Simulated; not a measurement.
# CaPb3: stress in a strained cell

Aim: deform CaPb3 (equal xx and yy strain of +1 %) and compute stress, forces and field gradients with LAPW, PAW and all-electron datasets made for the crystal.

Program: an electronic-structure code. Level of theory: DFT LDA, scalar-relativistic. These are calculated values, not measurements.

## Step 1: The system as given

The structure is cubic, space group Pm-3m (No. 221). Conventional cell: a = 4.891 Å, b = 4.891 Å, c = 4.891 Å, α = 90.00°, β = 90.00°, γ = 90.00°. Around Ca (site symmetry m-3m) lie 12 Pb at 3.46 Å. Pb (site symmetry 4/mmm) is surrounded by 4 Ca at 3.46 Å and 8 Pb at 3.46 Å.

Structure file:

```
Ca Pb
1.0
     4.89100    0.00000    0.00000
     0.00000    4.89100    0.00000
     0.00000    0.00000    4.89100
Ca Pb
1 3
Direct
  0.00000 0.00000 0.00000
  0.00000 0.50000 0.50000
  0.50000 0.00000 0.50000
  0.50000 0.50000 0.00000
```

Atoms are numbered in the order of the input: Ca1, Pb2, Pb3, Pb4.

## Step 2: The deformed structure

Space group Pm-3m before, P4/mmm after.

## Step 3: Full-potential LAPW

File input.yaml:

```yaml
crystal:
  lattice:
    - [4.93991, 0.0, 0.0]
    - [0.0, 4.93991, 0.0]
    - [0.0, 0.0, 4.891]
  atoms:
    - { symbol: Ca, position: [0.0, 0.0, 0.0] }
    - { symbol: Pb, position: [0.0, 0.5, 0.5] }
    - { symbol: Pb, position: [0.5, 0.0, 0.5] }
    - { symbol: Pb, position: [0.5, 0.5, 0.0] }
kpoints:
  mp_grid: { grid: [7, 7, 7] }
  band_path:
    path:
      - [0.0, 0.0, 0.0]
      - [0.0, 0.5, 0.0]
      - [0.5, 0.5, 0.0]
      - [0.0, 0.0, 0.0]
      - [0.0, 0.0, 0.5]
      - [0.0, 0.5, 0.5]
      - [0.5, 0.5, 0.5]
      - [0.0, 0.0, 0.5]
      - [0.0, 0.5, 0.0]
    npoints: 5
scf:
  occupations: { method: fermi_dirac, width: 0.03 }
hamiltonian:
  xc: lda
  pseudopotentials: { kind: all_electron, lapw: { basis_error: 0.001 } }
output:
  forces: true
  stress: true
  eigenvalues: true
```

Run with:

```bash
$ dft run input.yaml --threads 1 --pin off --max-ram 4096MiB --backend cpu --events-out ev --progress --plain --runs-dir out
```

Output:

```text
LAPW: plane waves up to 6.423 Å⁻¹, error target 1.0e-3 eV per atom; small_component_spin mean_spin; Ca in spheres of 1.738 Å, 10 of its electrons in bands, Dirac shells []; Pb in spheres of 1.738 Å, 36 of its electrons in bands, Dirac shells []
Engine: dft
Pseudopotentials: kind: all_electron
Pseudopotential: Ca, LAPW, valence charge 10, Koelling and Harmon's equation, gaussian nucleus
Pseudopotential: Pb, LAPW, valence charge 36, Koelling and Harmon's equation, gaussian nucleus
Functional definition: SPW92
  exchange = slater_x
  correlation = pw_c
Crystal: 4 atoms, lattice volume = 119.354 Å³
Basis set: ecut = 157.19964218205305 eV, 515 PW (Γ), exchange–correlation at level 2
Bands: 71, of which v1, the nominal top of the filled ones, is band 59 counted from 1 (58 counted from 0)
Symmetry: 16 space group operations
Space group: P4/mmm (ITA 123), of the structure as read, at distance tolerance 4.9e-5 Å
k-points: 40 of 343
Non-local potential: Ca, projectors of the file, none
Non-local potential: Pb, projectors of the file, none
Initial density: superposition of atomic densities (chi_scale 0.1, normalization cell, long waves kept (reshape's long-wave potential 0.00 eV rms))
Initial wavefunctions: plane waves of lowest kinetic energy (no species holds an atomic orbital)
Functional: x = slater, c = lda
iter 1 solved again at ethr=6.68e-5 eV; its pass at ethr=1.00e-1 eV (dr2=7.88e-2 eV) is discarded
SCF iter   1: F=—  HF=-1721760.170001 eV  |F-HF|=—  |Δ(HF+E_count)|=         —  Δρ=5.00e-3  dr2=7.90e-2  ethr=6.68e-5  ⟨swp⟩=3.0  Hψ=18008  notcnv=0
preconditioner: auto → Kerker (q_TF=auto, 2.723 Å⁻¹)  [metal: Δε(μ)=0.072 eV  Ē_g=17.392 eV  σ=0.030 eV  W_gap=0.44  n_scr=32 (ndim 8)  ℏωp=24.0 eV  f_vac=0.000  D(μ)=2.25/eV (n_scr^D=18)]
SCF iter   2: F=—  HF=-1721760.073752 eV  |F-HF|=—  |Δ(HF+E_count)|=   9.62e-2  Δρ=3.59e-3  dr2=3.03e-2  ethr=6.68e-5  ⟨swp⟩=2.0  Hψ=9063  notcnv=0
SCF iter   3: F=—  HF=-1721760.067722 eV  |F-HF|=—  |Δ(HF+E_count)|=   6.03e-3  Δρ=2.74e-3  dr2=1.87e-2  ethr=2.57e-5  ⟨swp⟩=2.0  Hψ=8608  notcnv=0
SCF iter   4: F=—  HF=-1721760.066092 eV  |F-HF|=—  |Δ(HF+E_count)|=   1.63e-3  Δρ=1.37e-3  dr2=5.56e-3  ethr=1.59e-5  ⟨swp⟩=2.0  Hψ=8538  notcnv=0
SCF iter   5: F=—  HF=-1721760.064715 eV  |F-HF|=—  |Δ(HF+E_count)|=   1.38e-3  Δρ=6.39e-4  dr2=1.32e-3  ethr=4.71e-6  ⟨swp⟩=2.0  Hψ=8606  notcnv=0
iter 6 solved again at ethr=5.52e-8 eV; its pass at ethr=1.12e-6 eV (dr2=6.51e-5 eV) is discarded
SCF iter   6: F=—  HF=-1721760.064397 eV  |F-HF|=—  |Δ(HF+E_count)|=   3.18e-4  Δρ=2.00e-4  dr2=6.51e-5  ethr=5.52e-8  ⟨swp⟩=2.0  Hψ=14427  notcnv=0
SCF iter   7: F=—  HF=-1721760.064372 eV  |F-HF|=—  |Δ(HF+E_count)|=   2.50e-5  Δρ=1.17e-4  dr2=4.18e-5  ethr=5.51e-8  ⟨swp⟩=2.0  Hψ=8606  notcnv=0
SCF iter   8: F=—  HF=-1721760.064373 eV  |F-HF|=—  |Δ(HF+E_count)|=   4.21e-7  Δρ=6.80e-5  dr2=2.03e-5  ethr=3.54e-8  ⟨swp⟩=2.0  Hψ=8606  notcnv=0
SCF iter   9: F=—  HF=-1721760.064367 eV  |F-HF|=—  |Δ(HF+E_count)|=   5.15e-6  Δρ=2.35e-5  dr2=2.80e-6  ethr=1.72e-8  ⟨swp⟩=2.0  Hψ=8606  notcnv=0
SCF iter  10: F=—  HF=-1721760.064367 eV  |F-HF|=—  |Δ(HF+E_count)|=   6.53e-7  Δρ=1.21e-5  dr2=5.79e-7  ethr=2.37e-9  ⟨swp⟩=2.0  Hψ=8606  notcnv=0
SCF iter  11: F=—  HF=-1721760.064367 eV  |F-HF|=—  |Δ(HF+E_count)|=   5.40e-8  Δρ=7.14e-6  dr2=2.05e-7  ethr=4.91e-10  ⟨swp⟩=2.0  Hψ=8606  notcnv=0
SCF iter  12: F=-1721760.064366 eV  HF=-1721760.064366 eV  |F-HF|=1.63e-9  |Δ(HF+E_count)|=   1.72e-7  Δρ=1.44e-6  dr2=3.20e-9  ethr=1.73e-10  ⟨swp⟩=2.1  Hψ=8609  notcnv=0
SCF 1 converged in 12 iterations: F = -1721760.064366 eV  dr2 = 3.20e-9
NSCF: frozen V_eff on 41 k-points
SCF converged after 12 iterations
Free energy (F): -1721760.064366 eV
Harris-Foulkes:  -1721760.064366 eV  (|F-HF|=1.63e-9)
Internal energy: -1721760.057458 eV  (E = F + TS)
E sigma→0 (E₀):  -1721760.060912 eV
Entropy (-TS):   -0.006909 eV (-1.727 meV/atom)
Fermi energy:    13.646855 eV
--- Per-component energies (eV) ---
  E_band       = -6883.541307
  E_kinetic    = 1981894.553026
  E_xc         = -31761.988530
  E_electrostatic = -3671892.621953  (all electrons and nuclei)
  E_smearing   = -0.006909  (= −TS)
  E_closure    = 0.000000  (closes the sum)
  E_atoms      = -1721743.631366  (free atoms, spherical and without spin; not in F)
  Σ components = -1721760.064366   (vs F -1721760.064366, Δ=0.00e0)
  Basis errors (estimates in eV, not in F): energy 1.7e-4 per atom: plane waves 1.6e-4 (7.8e-5 summed), levels above the bands 1.2e-105, relativity 5.6e-9, radial functions 1.8e-5, core shells 4.5e-9; eigenvalues (radial functions only) 1.2e-6; not estimated: angular momenta, meshes, grids; target (lapw.basis_error) 1.0e-3; muffin-tin radii Ca 1.738 Å, Pb 1.738 Å
--- Forces (eV/Å), atoms counted from 1 ---
  atom   1  Ca    -0.00000000     0.00000000     0.00000000
  atom   2  Pb     0.00000000     0.00000000     0.00000000
  atom   3  Pb    -0.00000000     0.00000000     0.00000000
  atom   4  Pb     0.00000000     0.00000000     0.00000000
  max |Σ_I F_I| component: 8.87e-31 eV/Å
--- Stress (GPa, compression-positive) ---
       -3.138264       0.000000       0.000000
        0.000000      -3.138264       0.000000
        0.000000       0.000000      -2.899717
  P = ⅓ Tr σ = -3.0587 GPa (-30.587 kbar)
--- Band table (eV; the first three rows and the last of 40) ---
  k-point 0: bands = ["-125.9506", "-125.9505", "-125.9479", "-115.0972", "-115.0972", "-115.0943", "-115.0943", "-115.0942", "-115.0942", "-115.0939", "-115.0911", "-115.0911", "-115.0872", "-115.0872", "-115.0853", "-115.0853", "-115.0845", "-115.0826", "-115.0757", "-115.0757", "-115.0757", "-115.0757", "-115.0736", "-115.0736", "-67.6591", "-67.6591", "-67.6560", "-67.6331", "-67.6329", "-67.6325", "-67.6325", "-67.6305", "-67.6305", "-27.5399", "-8.8006", "-8.8006", "-8.7987", "-3.3544", "-3.3544", "-3.3475", "-3.3328", "-3.2040", "-3.2011", "-3.1103", "-3.1103", "-3.1049", "-3.0525", "-3.0447", "-2.9410", "-2.9215", "-2.9129", "-2.9129", "2.5179", "6.8037", "6.8840", "11.0666", "11.0666", "11.1486", "15.4176", "15.7346", "15.7346", "15.7492", "15.9979", "16.0662", "16.2105", "16.2341", "16.2341", "17.8929", "17.8929", "17.9188", "21.5180"]
  k-point 1: bands = ["-125.9506", "-125.9505", "-125.9479", "-115.0972", "-115.0972", "-115.0943", "-115.0943", "-115.0942", "-115.0942", "-115.0939", "-115.0911", "-115.0911", "-115.0872", "-115.0872", "-115.0853", "-115.0853", "-115.0845", "-115.0826", "-115.0757", "-115.0757", "-115.0757", "-115.0757", "-115.0736", "-115.0736", "-67.6591", "-67.6591", "-67.6560", "-67.6331", "-67.6329", "-67.6325", "-67.6325", "-67.6305", "-67.6305", "-27.5398", "-8.8012", "-8.8009", "-8.8009", "-3.3441", "-3.3349", "-3.3349", "-3.3190", "-3.1983", "-3.1915", "-3.1096", "-3.1096", "-3.1084", "-3.0555", "-3.0522", "-2.9515", "-2.9359", "-2.9359", "-2.9215", "2.6406", "6.4730", "6.8395", "11.1772", "11.1772", "11.4798", "14.5573", "15.0654", "15.0654", "15.8005", "16.0702", "16.2204", "16.9889", "16.9889", "17.2699", "17.3341", "17.6093", "17.6093", "21.6290"]
  k-point 2: bands = ["-125.9506", "-125.9505", "-125.9479", "-115.0972", "-115.0972", "-115.0943", "-115.0943", "-115.0942", "-115.0942", "-115.0939", "-115.0911", "-115.0911", "-115.0872", "-115.0872", "-115.0853", "-115.0853", "-115.0845", "-115.0826", "-115.0757", "-115.0757", "-115.0757", "-115.0757", "-115.0736", "-115.0736", "-67.6591", "-67.6591", "-67.6560", "-67.6331", "-67.6329", "-67.6325", "-67.6325", "-67.6305", "-67.6305", "-27.5397", "-8.8068", "-8.8016", "-8.8016", "-3.3361", "-3.2826", "-3.2798", "-3.2798", "-3.1915", "-3.1581", "-3.1165", "-3.1086", "-3.1086", "-3.0855", "-3.0516", "-2.9980", "-2.9980", "-2.9800", "-2.9214", "2.9959", "5.6021", "6.9247", "11.4710", "11.4710", "12.1662", "13.5306", "14.3239", "14.3239", "15.6268", "16.2432", "16.6005", "16.9603", "16.9603", "17.1012", "18.1360", "18.1360", "18.4446", "21.0780"]
  k-point 39: bands = ["-125.9505", "-125.9505", "-125.9479", "-115.0972", "-115.0972", "-115.0943", "-115.0943", "-115.0942", "-115.0942", "-115.0939", "-115.0911", "-115.0911", "-115.0872", "-115.0872", "-115.0853", "-115.0853", "-115.0845", "-115.0826", "-115.0757", "-115.0757", "-115.0757", "-115.0757", "-115.0736", "-115.0736", "-67.6603", "-67.6582", "-67.6556", "-67.6334", "-67.6333", "-67.6333", "-67.6317", "-67.6302", "-67.6302", "-27.5393", "-8.8072", "-8.8068", "-8.8059", "-3.2642", "-3.2518", "-3.2479", "-3.2381", "-3.2239", "-3.2190", "-3.2077", "-3.0935", "-3.0799", "-3.0799", "-3.0772", "-3.0718", "-2.9570", "-2.9550", "-2.9410", "5.1183", "5.4167", "5.4246", "9.6790", "10.5933", "10.6277", "10.6475", "15.1475", "16.7382", "16.7688", "16.9230", "16.9236", "17.1082", "18.7378", "18.8701", "19.0325", "19.4522", "19.5256", "22.5445"]
```

It took 1.7 min on 1 thread of Arm Neoverse V1, shared host; peak memory 0.57 GiB.

In short: pressure -3.06 GPa; no gap.

[end of part 1 of 2]
